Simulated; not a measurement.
# CH₄ClFOSn: a spread of methods and bases, part 2 of 2

Gaussian basis; the settings change from run to run.

### Step 6. r2SCAN50/x2c-TZVPPall

This run has multiplicity 3, D3(BJ) with three-body dispersion, the search for lower states set to off.

in.yaml reads:

```yaml
crystal:
  periodic: [false, false, false]
  atoms:
    - {symbol: C, position_ang: [-1.481252, 0.001136, -0.285492]}
    - {symbol: Sn, position_ang: [0.614561, 0.107788, -0.110384]}
    - {symbol: O, position_ang: [1.262166, -0.859655, 1.440821]}
    - {symbol: F, position_ang: [1.463408, -0.698610, -1.624543]}
    - {symbol: Cl, position_ang: [1.503131, 2.243308, -0.070405]}
    - {symbol: H, position_ang: [-1.922349, 0.886844, 0.168157]}
    - {symbol: H, position_ang: [-1.737591, -0.048001, -1.342432]}
    - {symbol: H, position_ang: [-1.823718, -0.895987, 0.228316]}
    - {symbol: H, position_ang: [2.210145, -0.783124, 1.578763]}
basis:
  gaussian: {orbitals: x2c-TZVPPall}
magnetization: {spin_polarized: true, initial_magnetization: 2}
hamiltonian: {xc: {name: r2SCAN50}, dispersion: d3bjatm}
scf: {lower_state_search: off}
output: {forces: true}
```

Command:

```sh
$ dft run in.yaml --threads 4 --pin off --events-out ev --progress --plain --max-ram 10444MiB
```

Standard output, shortened:

```text
Functional definition: r2SCAN50
  name "r2SCAN50"
  cite "Bursch, Neugebauer, Ehlert & Grimme, J. Chem. Phys. 156, 134105 (2022) doi:10.1063/5.0086040"
  cite "Furness, Kaplan, Ning, Perdew & Sun, J. Phys. Chem. Lett. 11, 8208 (2020) doi:10.1021/acs.jpclett.0c02405"
  cite "Furness, Kaplan, Ning, Perdew & Sun, J. Phys. Chem. Lett. 11, 9248 (2020) doi:10.1021/acs.jpclett.0c03077"
  parent r2scan
[...]
1869 factors; their error is unknown
[...]
mean field -186500.49486334 eV, -6853.7667716519 hartree, gradient 2.6e-6 eV, S^2 2.016703; 0 other end points of the search recorded, 0 dependent functions left out
[...]
reference -186500.49487063 eV, -6853.7667719198 hartree; 48, 46 occupied and 203, 205 virtual orbitals, 1869 factors
Total energy: -186500.56909143 eV, -6853.7694994838 hartree
Relativity: scalar
Atom 0 at    -1.481252     0.001136    -0.285492 Å, force    -6.446265    -0.559439    -0.509314 eV/Å
Atom 1 at     0.614561     0.107788    -0.110384 Å, force     3.702612    -0.819860     0.137145 eV/Å
Atom 2 at     1.262166    -0.859655     1.440821 Å, force     0.375593    -0.860084     0.935017 eV/Å
Atom 3 at     1.463408    -0.698610    -1.624543 Å, force    -0.044279    -0.673553    -0.566033 eV/Å
Atom 4 at     1.503131     2.243308    -0.070405 Å, force     1.021496     3.023889     0.023380 eV/Å
Atom 5 at    -1.922349     0.886844     0.168157 Å, force     0.649689    -0.057609     0.008046 eV/Å
Atom 6 at    -1.737591    -0.048001    -1.342432 Å, force     0.680210     0.075716     0.021766 eV/Å
Atom 7 at    -1.823718    -0.895987     0.228316 Å, force     0.641489    -0.079811     0.164356 eV/Å
Atom 8 at     2.210145    -0.783124     1.578763 Å, force    -0.580545    -0.049249    -0.214363 eV/Å
Dipole moment:    -0.793303     0.095290     0.143314 e Å
Checks for a lower state left out: stability, starts, cluster_reference, orbital_swaps, neighbouring_geometries, increment
```

Wall time 20 s (4 threads of Arm Neoverse V2, shared host); peak memory 1.3 GiB.

Largest force 6.491 eV/Å, dipole 3.90 D, ⟨S²⟩ 2.017.

### Step 7. CAM-B3LYP/x2c-TZVPPall

This run has atoms shaken by 0.15 Å, a grid of angular degree 47.

in.yaml reads:

```yaml
crystal:
  periodic: [false, false, false]
  atoms:
    - {symbol: C, position_ang: [-1.281947, 0.204023, -0.187500]}
    - {symbol: Sn, position_ang: [0.619443, -0.103630, 0.026918]}
    - {symbol: O, position_ang: [1.462884, -1.020808, 1.634869]}
    - {symbol: F, position_ang: [1.674914, -0.970721, -1.483534]}
    - {symbol: Cl, position_ang: [1.273889, 1.961950, -0.074301]}
    - {symbol: H, position_ang: [-1.809089, 0.801460, 0.046612]}
    - {symbol: H, position_ang: [-1.565431, 0.215619, -1.225734]}
    - {symbol: H, position_ang: [-1.667542, -0.918417, 0.230021]}
    - {symbol: H, position_ang: [2.076520, -0.801139, 1.487006]}
basis:
  gaussian: {orbitals: x2c-TZVPPall, final_grid: {core_spheres: 20, valence_spheres: 16, degree: 47}}
hamiltonian: {xc: {name: CAM-B3LYP}}
```

Same command.

Standard output, shortened:

```text
Functional definition: CAM-B3LYP
  name "CAM-B3LYP"
  cite "Yanai, Tew & Handy, Chem. Phys. Lett. 393, 51 (2004) doi:10.1016/j.cplett.2004.06.011"
  cite "Iikura, Tsuneda, Yanai & Hirao, J. Chem. Phys. 115, 3540 (2001) doi:10.1063/1.1383587"
  cite "Becke, Phys. Rev. A 38, 3098 (1988) doi:10.1103/PhysRevA.38.3098"
  cite "Lee, Yang & Parr, Phys. Rev. B 37, 785 (1988) doi:10.1103/PhysRevB.37.785"
  cite "Vosko, Wilk & Nusair, Can. J. Phys. 58, 1200 (1980) doi:10.1139/p80-159"
[...]
  # Exact exchange under (alpha + beta erf(omega r))/r, Becke's under what is left of 1/r.
[...]
1661 factors; their error is unknown
310 factors; integrals over basis functions are off by at most 1.1e-5 eV
[...]
mean field -186511.99753741 eV, -6854.1894871271 hartree, gradient 7.3e-5 eV, S^2 0.000000; 0 other end points of the search recorded, 0 dependent functions left out
reference -186511.99766268 eV, -6854.1894917308 hartree; 47, 47 occupied and 204, 204 virtual orbitals, 1661 factors
Total energy: -186511.99766268 eV, -6854.1894917308 hartree
Relativity: scalar
```

Run time: 6 s. Hardware: 4 threads of Arm Neoverse V2, shared host; peak memory 0.88 GiB.

### Step 8. BHLYP/def2-SVP

Options: charge -1, multiplicity 2, D3(BJ) dispersion.

in.yaml reads:

```yaml
crystal:
  periodic: [false, false, false]
  atoms:
    - {symbol: C, position_ang: [-1.481252, 0.001136, -0.285492]}
    - {symbol: Sn, position_ang: [0.614561, 0.107788, -0.110384]}
    - {symbol: O, position_ang: [1.262166, -0.859655, 1.440821]}
    - {symbol: F, position_ang: [1.463408, -0.698610, -1.624543]}
    - {symbol: Cl, position_ang: [1.503131, 2.243308, -0.070405]}
    - {symbol: H, position_ang: [-1.922349, 0.886844, 0.168157]}
    - {symbol: H, position_ang: [-1.737591, -0.048001, -1.342432]}
    - {symbol: H, position_ang: [-1.823718, -0.895987, 0.228316]}
    - {symbol: H, position_ang: [2.210145, -0.783124, 1.578763]}
basis:
  gaussian: {orbitals: def2-SVP}
total_charge: -1
magnetization: {spin_polarized: true, initial_magnetization: 1}
hamiltonian: {xc: {name: BHLYP}, dispersion: d3bj}
```

Launched as before.

Standard output:

```text
Functional definition: BHLYP
  name "BHLYP"
  cite "Becke, J. Chem. Phys. 98, 1372 (1993) doi:10.1063/1.464304"
  cite "Becke, Phys. Rev. A 38, 3098 (1988) doi:10.1103/PhysRevA.38.3098"
  cite "Lee, Yang & Parr, Phys. Rev. B 37, 785 (1988) doi:10.1103/PhysRevB.37.785"
  parameter a = 0.5
  exchange = (1 - a)*b88_x + a*exact_x
  correlation = lyp_c
1110 factors; integrals over basis functions are off by at most 1.2e-3 eV
mean field evaluation 1: about -24204.2157 eV, gradient 3.1e1 eV
mean field evaluation 2: about -24203.4328 eV, gradient 3.5e1 eV
mean field evaluation 4: about -24208.3107 eV, gradient 1.3e0 eV
mean field evaluation 8: about -24208.4299 eV, gradient 1.1e-1 eV
mean field evaluation 16: about -24208.4302 eV, gradient 6.9e-4 eV
mean field -24208.43020697 eV, -889.6434010428 hartree, gradient 4.8e-5 eV, S^2 0.755699; 0 other end points of the search recorded, 0 dependent functions left out
reference -24208.43038131 eV, -889.6434074496 hartree; 34, 33 occupied and 72, 73 virtual orbitals, 1110 factors
Total energy: -24208.73846583 eV, -889.6547293469 hartree
```

It took 2.2 s on 4 threads of Arm Neoverse V2, shared host; peak memory 0.34 GiB.

⟨S²⟩ 0.756.

### Step 9. r2SCAN0/def2-mTZVP

This run has D4 dispersion.

in.yaml: that of step 8 with these lines changed.

```diff
@@ -13,5 +13,3 @@
 basis:
-  gaussian: {orbitals: def2-SVP}
-total_charge: -1
-magnetization: {spin_polarized: true, initial_magnetization: 1}
-hamiltonian: {xc: {name: BHLYP}, dispersion: d3bj}
+  gaussian: {orbitals: def2-mTZVP}
+hamiltonian: {xc: {name: r2SCAN0}, dispersion: d4}
```

The command is unchanged.

Standard output, shortened:

```text
Functional definition: r2SCAN0
  name "r2SCAN0"
  cite "Bursch, Neugebauer, Ehlert & Grimme, J. Chem. Phys. 156, 134105 (2022) doi:10.1063/5.0086040"
  cite "Furness, Kaplan, Ning, Perdew & Sun, J. Phys. Chem. Lett. 11, 8208 (2020) doi:10.1021/acs.jpclett.0c02405"
  cite "Furness, Kaplan, Ning, Perdew & Sun, J. Phys. Chem. Lett. 11, 9248 (2020) doi:10.1021/acs.jpclett.0c03077"
  parent r2scan
[...]
1312 factors; their error is unknown
[...]
mean field -24222.44754030 eV, -890.1585285412 hartree, gradient 3.4e-5 eV, S^2 0.000000; 0 other end points of the search recorded, 0 dependent functions left out
reference -24222.44755160 eV, -890.1585289567 hartree; 33, 33 occupied and 99, 99 virtual orbitals, 1312 factors
Total energy: -24222.50745601 eV, -890.1607304031 hartree
```

Run time: 2.4 s. Hardware: 4 threads of Arm Neoverse V2, shared host; peak memory 0.31 GiB.

### Step 10. B97M-V/def2-SVPD

Set apart from the defaults: atoms shaken by 0.03 Å, a grid of angular degree 47, a point charge of 2.00 e beside it.

in.yaml reads:

```yaml
crystal:
  periodic: [false, false, false]
  atoms:
    - {symbol: C, position_ang: [-1.538556, 0.025561, -0.268134]}
    - {symbol: Sn, position_ang: [0.596102, 0.089898, -0.149165]}
    - {symbol: O, position_ang: [1.302384, -0.899580, 1.458446]}
    - {symbol: F, position_ang: [1.452525, -0.742694, -1.648293]}
    - {symbol: Cl, position_ang: [1.511185, 2.267020, -0.088486]}
    - {symbol: H, position_ang: [-1.947768, 0.956730, 0.147816]}
    - {symbol: H, position_ang: [-1.768061, -0.076153, -1.329031]}
    - {symbol: H, position_ang: [-1.826139, -0.908207, 0.210815]}
    - {symbol: H, position_ang: [2.232165, -0.805065, 1.618789]}
basis:
  gaussian: {orbitals: def2-SVPD, final_grid: {core_spheres: 20, valence_spheres: 16, degree: 47}, point_charges: [{charge: 2.00, position_ang: [6.301, -0.587, 0.153]}]}
hamiltonian: {xc: {name: B97M-V}}
output: {forces: true}
```

Same command.

Standard output, shortened:

```text
Functional definition: B97M-V
  name "B97M-V"
  cite "Mardirossian & Head-Gordon, J. Chem. Phys. 142, 074111 (2015) doi:10.1063/1.4907719"
  cite "Becke, J. Chem. Phys. 107, 8554 (1997) doi:10.1063/1.475007"
  cite "Vydrov & Van Voorhis, J. Chem. Phys. 133, 244103 (2010) doi:10.1063/1.3521275"
  # Of w^i u^j: cxij and so on, Table III.
[...]
  gx(w, u) = cx00 + cx01*u + cx02*u^2 + (cx10 + cx11*u)*w
  gss(w, u) = css00 + css02*u^2 + css10*w + (css32*w^3 + css42*w^4)*u^2
  gos(w, u) = cos00 + cos01*u + cos03*u^3 + cos10*w + cos32*w^3*u^2
[...]
      + integral(e_c_pw_mod_opposite_spin*gos(b97_w_opposite, b97_u_opposite)) + vv10(b, c)
1424 factors; their error is unknown
[...]
mean field -24210.34889295 eV, -889.7139114522 hartree, gradient 5.2e-6 eV, S^2 0.000000; 0 other end points of the search recorded, 0 dependent functions left out
[...]
Total energy: -24210.34897482 eV, -889.7139144607 hartree
Atom 0 at    -1.538556     0.025561    -0.268134 Å, force     0.614733     0.015901    -0.321357 eV/Å
Atom 1 at     0.596102     0.089898    -0.149165 Å, force    -1.305462     0.260472     1.093439 eV/Å
Atom 2 at     1.302384    -0.899580     1.458446 Å, force    -0.466399     0.094741    -0.673035 eV/Å
Atom 3 at     1.452525    -0.742694    -1.648293 Å, force     0.837671    -0.349417    -0.524186 eV/Å
Atom 4 at     1.511185     2.267020    -0.088486 Å, force     0.393918    -0.098303    -0.010887 eV/Å
Atom 5 at    -1.947768     0.956730     0.147816 Å, force    -0.029372    -0.435087     0.055628 eV/Å
Atom 6 at    -1.768061    -0.076153    -1.329031 Å, force    -0.078195     0.190725    -0.146656 eV/Å
Atom 7 at    -1.826139    -0.908207     0.210815 Å, force    -0.283417     0.122838     0.400453 eV/Å
Atom 8 at     2.232165    -0.805065     1.618789 Å, force     0.465903     0.146422     0.246734 eV/Å
Dipole moment:    -1.164528     0.070053     0.072893 e Å
```

It took 7 s on 4 threads of Arm Neoverse V2, shared host; peak memory 0.28 GiB.

Largest force 1.723 eV/Å, dipole 5.61 D.

### Step 11. The runs in one table

```
                 level  charge  multiplicity               geometry  functions  energy (eV)     time
    B2GP-PLYP/def2-SVP       0             1  relaxed, point charge        106   -24192.942    3.9 s
  revPBE0/ANO-RCC-VTZP       0             1                relaxed        248  -186501.039  4.2 min
   r2SCAN0/def2-mTZVPP      -1             2   shaken, point charge        150   -24225.245      9 s
   rPW86-PBE/def2-TZVP       0             3                relaxed        204   -24247.994     32 s
 r2SCAN50/x2c-TZVPPall       0             3                relaxed        251  -186500.569     20 s
CAM-B3LYP/x2c-TZVPPall       0             1                 shaken        251  -186511.998      6 s
        BHLYP/def2-SVP      -1             2                relaxed        106   -24208.738    2.2 s
    r2SCAN0/def2-mTZVP       0             1                relaxed        132   -24222.507    2.4 s
      B97M-V/def2-SVPD       0             1   shaken, point charge        157   -24210.349      7 s
```

### Step 12. What came out

The summary covers parts 1 to 2.

| quantity | value |
| --- | --- |
| runs | 9 |
| quickest | BHLYP/def2-SVP, 2.2 s |
| slowest | revPBE0/ANO-RCC-VTZP, 4.2 min |
| spread of total energies, same state and geometry | 162278.5 eV |

In words: Run time spans a factor of 114, from BHLYP/def2-SVP to revPBE0/ANO-RCC-VTZP. The jobs differ in tasks and options as well as level. Total energies at one charge and spin differ by 162279 eV between levels, so only differences within one level mean anything. Some of these runs are scalar-relativistic and others not, which shifts the totals of all-electron atoms past neon by eV; core potentials, where a basis has them, take the core out of the total altogether. At the PBE0-D4/def2-TZVP geometry and in the same state, runs without warnings or point charges leave forces up to 0.24 eV/Å (revPBE0/ANO-RCC-VTZP).
